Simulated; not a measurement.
**NaBr (singlet): one geometry, many settings at distance Br1–Na2 = 3.530 Å**

What do other methods and options give for NaBr (singlet) at this geometry, and how long do they take?

Computed with an electronic-structure code, Gaussian basis. Level: the settings change from run to run.

54 further runs of the same task are left out: 33 for a known fault of the program, 19 that didn't finish, 2 set aside as unsound or not needed. Runs told in other sessions of the task aren't counted.

### Step 1. The geometry

The geometry derives from a PBE0/def2-TZVP stationary point (not a proven minimum). One bond is set to the value named and the two fragments are kept rigid. No spin-orbit coupling is included. The filled d shell of Br may be among the frozen orbitals whatever the setting's name suggests.

2 atoms, charge 0, spin multiplicity 1.

Atoms are counted from 1 here; the program's logs count them from 0.

No contacts short enough for the rule that draws bonds.

Coordinates:

```mol
BrNa
  3D, bonds by distance, orders not assigned

  2  0  0  0  0  0  0  0  0  0999 V2000
    0.0000    0.0000    0.0000 Br  0  0
    0.0000    0.0000    3.5300 Na  0  0
M  END
```

### Step 2. CCSD on UHF/def2-SVPD

in.yaml

```yaml
crystal:
  periodic: [false, false, false]
  atoms:
    - {symbol: Br, position_ang: [0.000000, 0.000000, 0.000000]}
    - {symbol: Na, position_ang: [0.000000, 0.000000, 3.530000]}
basis:
  gaussian: {orbitals: def2-SVPD}
magnetization: {spin_polarized: true, initial_magnetization: 0}
hamiltonian: {pseudopotentials: {relativity: scalar}}
correlation: {method: ccsd, electrons: valence, diis_vectors: 2}
scf: {lower_state_search: full}
```

Command:

```sh
> dft run in.yaml --threads 1 --pin off --events-out ev --progress --plain --max-ram 2393MiB
```

Output, cut to the lines that bear on the results:

```text
Functional definition: HF
  name "HF"
  cite "Fock, Z. Phys. 61, 126 (1930) doi:10.1007/BF01340294"
  parent pbe
[...]
549 factors; integrals over basis functions are off by at most 4.6e-4 eV
[...]
mean field -75071.49269469 eV, -2758.8264712444 hartree, gradient 5.2e-6 eV, S^2 0.000000; 1 other end points of the search recorded, 0 dependent functions left out
determinant -75071.49269469 eV, -2758.8264712444 hartree, with singles and doubles -75078.26396093 eV, -2759.0753106892 hartree
determinant -75069.51259491 eV, -2758.7537039198 hartree, with singles and doubles -75075.54488250 eV, -2758.9753863999 hartree
10 core orbitals not correlated: weight in the atoms' cores, before any rotation towards them, 1.000 or more for the frozen orbitals, at most 0.000 for the correlated occupied ones
reference -75071.49269469 eV, -2758.8264712444 hartree; 13, 13 occupied and 36, 36 virtual orbitals, 549 factors
second order -6.72519352 eV of doubles, -0.00000000 eV of singles
cycle   1  -6.76670218 eV  change   -4.7e-2 eV  update   1.0e-2
[...]
cycle  10  -6.76987713 eV  change   -3.1e-6 eV  update   2.4e-5
Total energy: -75078.26257182 eV, -2759.0752596402 hartree
Relativity: scalar
```

It took 3 s on 1 thread of INTEL XEON PLATINUM 8581C at 2.10GHz, shared host.

From the report: ⟨S²⟩ of the determinant 0.000 (pure singlet: 0.00); correlation -6.7699 eV; T1 0.008; largest double amplitude 0.03.

### Step 3. BCCD/cc-pVDZ

in.yaml

```yaml
crystal:
  periodic: [false, false, false]
  atoms:
    - {symbol: Br, position_ang: [0.000000, 0.000000, 0.000000]}
    - {symbol: Na, position_ang: [0.000000, 0.000000, 3.530000]}
basis:
  gaussian: {orbitals: cc-pVDZ}
magnetization: {spin_polarized: false}
hamiltonian: {xc: {name: PBE}}
correlation: {method: bccd, electrons: outside_noble_gas}
output: {forces: true}
```

The command is unchanged.

Output, cut to the lines that bear on the results:

```text
Functional definition: PBE
  name "PBE"
  cite "Perdew, Burke & Ernzerhof, Phys. Rev. Lett. 77, 3865 (1996) doi:10.1103/PhysRevLett.77.3865"
  parent pbe
[...]
482 factors; integrals over basis functions are off by at most 3.5e-4 eV
[...]
mean field -74448.94044160 eV, -2735.9480979246 hartree, gradient 4.4e-6 eV, S^2 0.000000; 4 other end points of the search recorded, 0 dependent functions left out
19 core orbitals not correlated: weight in the atoms' cores, before any rotation towards them, 1.000 or more for the frozen orbitals, at most 0.000 for the correlated occupied ones
reference -74403.18640321 eV, -2734.2666680268 hartree; 4, 4 occupied and 22, 22 virtual orbitals, 482 factors
second order -3.42724901 eV of doubles, -0.18197418 eV of singles
cycle   1  -3.72970668 eV  change   -1.3e-1 eV  update   7.3e-2
[...]
cycle  13  -3.81492654 eV  change    6.6e-8 eV  update   9.8e-7
[...]
Total energy: -74407.00132975 eV, -2734.4068639914 hartree
Atom 0 at     0.000000     0.000000     0.000000 Å, force    -0.000000    -0.000000     1.379179 eV/Å
Atom 1 at     0.000000     0.000000     3.530000 Å, force     0.000000     0.000000    -1.379179 eV/Å
Dipole moment:    -0.000000    -0.000000     2.807919 e Å
```

It took 3 s on 1 thread of INTEL XEON PLATINUM 8581C at 2.10GHz, shared host.

From the report: correlation -3.8149 eV; largest double amplitude 0.04.

### Step 4. BCCD on UHF/cc-pVDZ

in.yaml

```yaml
crystal:
  periodic: [false, false, false]
  atoms:
    - {symbol: Br, position_ang: [0.000000, 0.000000, 0.000000]}
    - {symbol: Na, position_ang: [0.000000, 0.000000, 3.530000]}
basis:
  gaussian: {orbitals: cc-pVDZ, point_charges: [{charge: 0.50, position_ang: [3.414, -0.573, 0.648]}]}
magnetization: {spin_polarized: true, initial_magnetization: 0}
correlation: {method: bccd, electrons: outside_noble_gas, diis_vectors: 4}
```

The command is unchanged.

Output, cut to the lines that bear on the results:

```text
Functional definition: HF
  name "HF"
  cite "Fock, Z. Phys. 61, 126 (1930) doi:10.1007/BF01340294"
  parent pbe
[...]
482 factors; integrals over basis functions are off by at most 3.5e-4 eV
[...]
mean field -74404.13482974 eV, -2734.3015220591 hartree, gradient 5.2e-6 eV, S^2 0.000000; 2 other end points of the search recorded, 0 dependent functions left out
determinant -74404.13482974 eV, -2734.3015220591 hartree, with singles and doubles -74407.68137144 eV, -2734.4318550627 hartree
determinant -74401.96478490 eV, -2734.2217743821 hartree, with singles and doubles -74404.93440744 eV, -2734.3309059975 hartree
determinant -74401.82227948 eV, -2734.2165374044 hartree, with singles and doubles -74404.79730383 eV, -2734.3258675326 hartree
19 core orbitals not correlated: weight in the atoms' cores, before any rotation towards them, 1.000 or more for the frozen orbitals, at most 0.000 for the correlated occupied ones
reference -74404.13482974 eV, -2734.3015220591 hartree; 4, 4 occupied and 22, 22 virtual orbitals, 482 factors
second order -3.26338170 eV of doubles, -0.00000000 eV of singles
cycle   1  -3.54480105 eV  change   -6.4e-3 eV  update   1.2e-2
[...]
cycle  11  -3.54675922 eV  change    5.3e-7 eV  update   5.5e-6
Total energy: -74407.68158897 eV, -2734.4318630565 hartree
```

Run time: 1.2 s. Hardware: 1 thread of INTEL XEON PLATINUM 8581C at 2.10GHz, shared host.

From the report: ⟨S²⟩ of the determinant 0.000 (pure singlet: 0.00); correlation -3.5468 eV; largest double amplitude 0.04.

### Step 5. CCSDT on UHF/cc-pVDZ

in.yaml

```yaml
crystal:
  periodic: [false, false, false]
  atoms:
    - {symbol: Br, position_ang: [0.000000, 0.000000, 0.000000]}
    - {symbol: Na, position_ang: [0.000000, 0.000000, 3.530000]}
basis:
  gaussian: {orbitals: cc-pVDZ}
magnetization: {spin_polarized: true, initial_magnetization: 0}
correlation: {method: ccsdt, electrons: outside_noble_gas}
accuracy: high
```

Launched as before.

Output, cut to the lines that bear on the results:

```text
Functional definition: HF
  name "HF"
  cite "Fock, Z. Phys. 61, 126 (1930) doi:10.1007/BF01340294"
  parent pbe
[...]
813 factors; integrals over basis functions are off by at most 4.6e-9 eV
[...]
mean field -74403.66017729 eV, -2734.2840789033 hartree, gradient 2.1e-8 eV, S^2 0.000000; 1 other end points of the search recorded, 0 dependent functions left out
determinant -74403.66017729 eV, -2734.2840789033 hartree, with singles and doubles -74407.21195916 eV, -2734.4146044796 hartree
determinant -74401.87296569 eV, -2734.2184000884 hartree, with singles and doubles -74404.83302860 eV, -2734.3271803939 hartree
19 core orbitals not correlated: weight in the atoms' cores, before any rotation towards them, 1.000 or more for the frozen orbitals, at most 0.000 for the correlated occupied ones
reference -74403.66017729 eV, -2734.2840789033 hartree; 4, 4 occupied and 22, 22 virtual orbitals, 813 factors
second order -3.26886299 eV of doubles, -0.00000000 eV of singles
cycle   1  -3.49202501 eV  change   -2.2e-1 eV  update   4.7e-2
[...]
cycle  28  -3.60829385 eV  change   2.8e-11 eV  update  6.5e-10
Total energy: -74407.26847115 eV, -2734.4166812567 hartree
```

Wall time 3.9 s (1 thread of INTEL XEON PLATINUM 8581C at 2.10GHz, shared host).

From the report: ⟨S²⟩ of the determinant 0.000 (pure singlet: 0.00); correlation -3.6083 eV; T1 0.017; largest double amplitude 0.04.

### Step 6. CCSD(T)/cc-pVDZ

in.yaml: that of step 5 with these lines changed.

```diff
@@ -8,3 +8,5 @@
 magnetization: {spin_polarized: true, initial_magnetization: 0}
-correlation: {method: ccsdt, electrons: outside_noble_gas}
+hamiltonian: {xc: {name: PBE}, pseudopotentials: {relativity: scalar}}
+correlation: {method: ccsd_t, electrons: outside_noble_gas}
 accuracy: high
+output: {forces: true}
```

The command is unchanged.

Output, cut to the lines that bear on the results:

```text
Functional definition: PBE
  name "PBE"
  cite "Perdew, Burke & Ernzerhof, Phys. Rev. Lett. 77, 3865 (1996) doi:10.1103/PhysRevLett.77.3865"
  parent pbe
[...]
816 factors; integrals over basis functions are off by at most 4.6e-9 eV
[...]
mean field -75124.98106701 eV, -2760.7921326716 hartree, gradient 1.2e-8 eV, S^2 0.000000; 10 other end points of the search recorded, 0 dependent functions left out
19 core orbitals not correlated: weight in the atoms' cores, before any rotation towards them, 1.000 or more for the frozen orbitals, at most 0.000 for the correlated occupied ones
reference -75079.32556185 eV, -2759.1143238035 hartree; 4, 4 occupied and 22, 22 virtual orbitals, 816 factors
second order -3.42875277 eV of doubles, -0.19148816 eV of singles
cycle   1  -3.69337341 eV  change   -8.1e-2 eV  update   7.5e-2
[...]
cycle  23  -3.81726203 eV  change  -1.2e-10 eV  update  4.6e-10
perturbative correction -0.05412944 eV, -0.0019892203 hartree
[...]
Total energy: -75083.19695333 eV, -2759.2565948159 hartree
Relativity: scalar
Atom 0 at     0.000000     0.000000     0.000000 Å, force     0.000000     0.000000     1.390621 eV/Å
Atom 1 at     0.000000     0.000000     3.530000 Å, force    -0.000000    -0.000000    -1.390621 eV/Å
Dipole moment:    -0.000000    -0.000000     2.763082 e Å
```

Wall time 14 s (1 thread of INTEL XEON PLATINUM 8581C at 2.10GHz, shared host).

From the report: ⟨S²⟩ of the determinant 0.000 (pure singlet: 0.00); correlation -3.8714 eV; T1 0.045; largest double amplitude 0.04. The orbitals are Kohn-Sham ones, so correlation energy and T1 don't compare with those on Hartree-Fock orbitals.

### Step 7. The runs in one table

Where basis and cores are those of an earlier RCCSDTQ/cc-pVDZ run (-74407.2767 eV), and the records show the same count of frozen orbitals and kind of state, the miss against it is given; a blank cell means that this couldn't be shown.

```csv
level,correlated,functions,energy (eV),from RCCSDTQ (meV),time
CCSD on UHF/def2-SVPD (relativity set),valence,59,-75078.2626,,3 s
BCCD/cc-pVDZ (on PBE orbitals),outside noble gas,45,-74407.0013,275.4,3 s
BCCD on UHF/cc-pVDZ (beside a point charge),outside noble gas,45,-74407.6816,,1.2 s
CCSDT on UHF/cc-pVDZ,outside noble gas,45,-74407.2685,8.2,3.9 s
"CCSD(T)/cc-pVDZ (on PBE orbitals, relativity set)",outside noble gas,45,-75083.1970,,14 s
```

### Step 8. Summary of results

| quantity | value |
| --- | --- |
| runs | 5 |
| quickest | BCCD on UHF/cc-pVDZ (beside a point charge), 1.2 s |
| slowest | CCSD(T)/cc-pVDZ (on PBE orbitals, relativity set), 14 s |

**Reading.** Total energies in different bases, with other cores or another treatment of relativity can't be set against each other. «valence» and «outside noble gas» are the program's key words; the logs give how many orbitals each freezes, and for Ga to Kr the 3d shell needn't follow the word's plain sense. CCSD(T)/cc-pVDZ (on PBE orbitals, relativity set) took 12 times as long as BCCD on UHF/cc-pVDZ (beside a point charge); the jobs differ in more than the method. Among the correlated runs with a miss given, it spans +8 to +275 meV. Cores frozen from Kohn-Sham orbitals shift the total energy.

Hardware for the timed runs behind this: one thread of Intel Xeon Platinum 8581C. The machines were shared, and the program was a development build.
